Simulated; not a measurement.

What does TiICl3 do in its first 10 fs with a Nosé-Hoover thermostat, with the temperature set to 500 K?

Program: an electronic-structure code, Gaussian basis. Level of theory: r2SCAN/def2-SVP. These are calculated values, not measurements.

## 1. The relaxed structure

The structure was relaxed beforehand with PBE0-D4/def2-TZVP. I takes the def2 core potential; no spin-orbit term is included.

SMILES `[Cl][Ti]([Cl])([Cl])[I]`, 5 atoms, charge 0, spin multiplicity 1.

Atoms are counted from 1 here; the program's logs count them from 0.

Bond lengths: Cl1–Ti2 2.161 Å, Ti2–Cl3 2.161 Å, Ti2–Cl4 2.161 Å, Ti2–I5 2.530 Å. Angles: Cl1–Ti2–Cl3 109.9°, Cl1–Ti2–Cl4 109.9°, Cl1–Ti2–I5 109.0°, Cl3–Ti2–Cl4 109.9°, Cl3–Ti2–I5 109.0°, Cl4–Ti2–I5 109.0°.

## 2. Dynamics

in.yaml reads:

```yaml
crystal:
  periodic: [false, false, false]
  atoms:
    - {symbol: Cl, position_ang: [-0.995425, -0.433695, 1.891668]}
    - {symbol: Ti, position_ang: [0.016435, -0.095002, 0.011910]}
    - {symbol: Cl, position_ang: [2.107700, -0.608454, 0.199097]}
    - {symbol: Cl, position_ang: [-0.897883, -1.288237, -1.541240]}
    - {symbol: I, position_ang: [-0.181027, 2.351689, -0.602735]}
basis:
  gaussian: {orbitals: def2-SVP}
hamiltonian: {xc: {name: r2SCAN}}
md: {timestep: 0.5 fs, n_steps: 20, ensemble: nvt_nose_hoover, temperature: 500, initial_velocities: maxwell_boltzmann, seed: 471}
```

Command:

```bash
$ dft run in.yaml --threads 4 --pin off --events-out ev --progress --plain --max-ram 10444MiB
```

Output (excerpt; [...] marks lines left out):

```text
Functional definition: r2SCAN
  name "r2SCAN"
  cite "Furness, Kaplan, Ning, Perdew & Sun, J. Phys. Chem. Lett. 11, 8208 (2020) doi:10.1021/acs.jpclett.0c02405"
  cite "Furness, Kaplan, Ning, Perdew & Sun, J. Phys. Chem. Lett. 11, 9248 (2020) doi:10.1021/acs.jpclett.0c03077"
  parent r2scan
[...]
1281 factors; their error is unknown
[...]
mean field -68777.21291988 eV, -2527.5159559361 hartree, gradient 2.2e-5 eV, S^2 0.000000; 0 other end points of the search recorded, 0 dependent functions left out
[...]
reference -68777.21295696 eV, -2527.5159572988 hartree; 49, 49 occupied and 62, 62 virtual orbitals, 1281 factors
md step     0: t =     0.00 fs  T =   500.0 K  F+E_penalty+E_count = -68777.21291988 eV  E_kin = 0.193890 eV  conserved = -68777.01902988 eV  (30 SCF iters)
[...]
md step     5: t =     2.50 fs  T =   487.7 K  F+E_penalty+E_count = -68777.20815605 eV  E_kin = 0.189132 eV  conserved = -68777.01902445 eV  (34 SCF iters)
[...]
md step    10: t =     5.00 fs  T =   449.8 K  F+E_penalty+E_count = -68777.19341536 eV  E_kin = 0.174407 eV  conserved = -68777.01901584 eV  (34 SCF iters)
[...]
md step    15: t =     7.50 fs  T =   394.5 K  F+E_penalty+E_count = -68777.17195999 eV  E_kin = 0.152989 eV  conserved = -68777.01900541 eV  (28 SCF iters)
[...]
md step    19: t =     9.50 fs  T =   344.8 K  F+E_penalty+E_count = -68777.15261817 eV  E_kin = 0.133701 eV  conserved = -68777.01899726 eV  (28 SCF iters)
[...]
md step    20: t =    10.00 fs  T =   332.3 K  F+E_penalty+E_count = -68777.14774739 eV  E_kin = 0.128847 eV  conserved = -68777.01899534 eV  (31 SCF iters)
Total energy: -68777.14778451 eV, -2527.5135622556 hartree
Atom 0 at    -1.055201    -0.444323     1.915944 Å, force     0.611948     0.208451    -0.888996 eV/Å
Atom 1 at     0.051165    -0.071201    -0.004690 Å, force    -1.070815    -0.703451     0.875190 eV/Å
Atom 2 at     2.118677    -0.613647     0.167069 Å, force     0.330802    -0.051406     0.049291 eV/Å
Atom 3 at    -0.898056    -1.311650    -1.521735 Å, force     0.133367     0.170857     0.084594 eV/Å
Atom 4 at    -0.180447     2.353671    -0.599757 Å, force    -0.005303     0.375549    -0.120080 eV/Å
Dipole moment:     0.072895     0.175694    -0.102599 e Å
```

Wall time 82 s (4 threads of Arm Neoverse V1, shared host).

## 3. The trajectory

One row in 1; energies are counted from the first frame:

```
time (fs)  T (K)  potential (meV)  conserved (meV)  Cl1–Ti2 (Å)
      0.0    500              0.0             0.00        2.161
      0.5    500              0.0             0.00        2.166
      1.0    499              0.6             0.00        2.171
      1.5    496              1.5             0.00        2.176
      2.0    492              2.9             0.00        2.181
      2.5    488              4.8             0.01        2.185
      3.0    482              7.0             0.01        2.190
      3.5    475              9.6             0.01        2.195
      4.0    468             12.6             0.01        2.199
      4.5    459             15.9             0.01        2.204
      5.0    450             19.5             0.01        2.208
      5.5    440             23.4             0.02        2.213
      6.0    429             27.5             0.02        2.217
      6.5    418             31.8             0.02        2.221
      7.0    406             36.3             0.02        2.225
      7.5    395             41.0             0.03        2.229
      8.0    382             45.7             0.03        2.233
      8.5    370             50.5             0.03        2.237
      9.0    357             55.4             0.03        2.241
      9.5    345             60.3             0.03        2.244
     10.0    332             65.2             0.03        2.248
```

Positions (Å) and forces (eV/Å) at 10.0 fs:

```xyz
5

Cl   -1.055   -0.444    1.916    0.612    0.208   -0.889
Ti    0.051   -0.071   -0.005   -1.071   -0.703    0.875
Cl    2.119   -0.614    0.167    0.331   -0.051    0.049
Cl   -0.898   -1.312   -1.522    0.133    0.171    0.085
I    -0.180    2.354   -0.600   -0.005    0.376   -0.120
```

## 4. Outcome

| quantity | value |
| --- | --- |
| length | 20 steps of 0.5 fs |
| temperature, first and last frame | 500, 332 K |
| temperature, second half | mean 393 K, from 332 to 450 K |
| swing of the potential | 65 meV |
| largest change of the conserved energy | 0.03 meV |
| range of Cl1–Ti2 | 2.161 to 2.248 Å |

**Reading.** The conserved energy moves by 0.03 meV, 0.1 % of the potential's swing, so the step is short enough for this stretch. Cl1–Ti2 swings most, by 0.09 Å; no bond breaks. A run of 10 fs gives no averages.
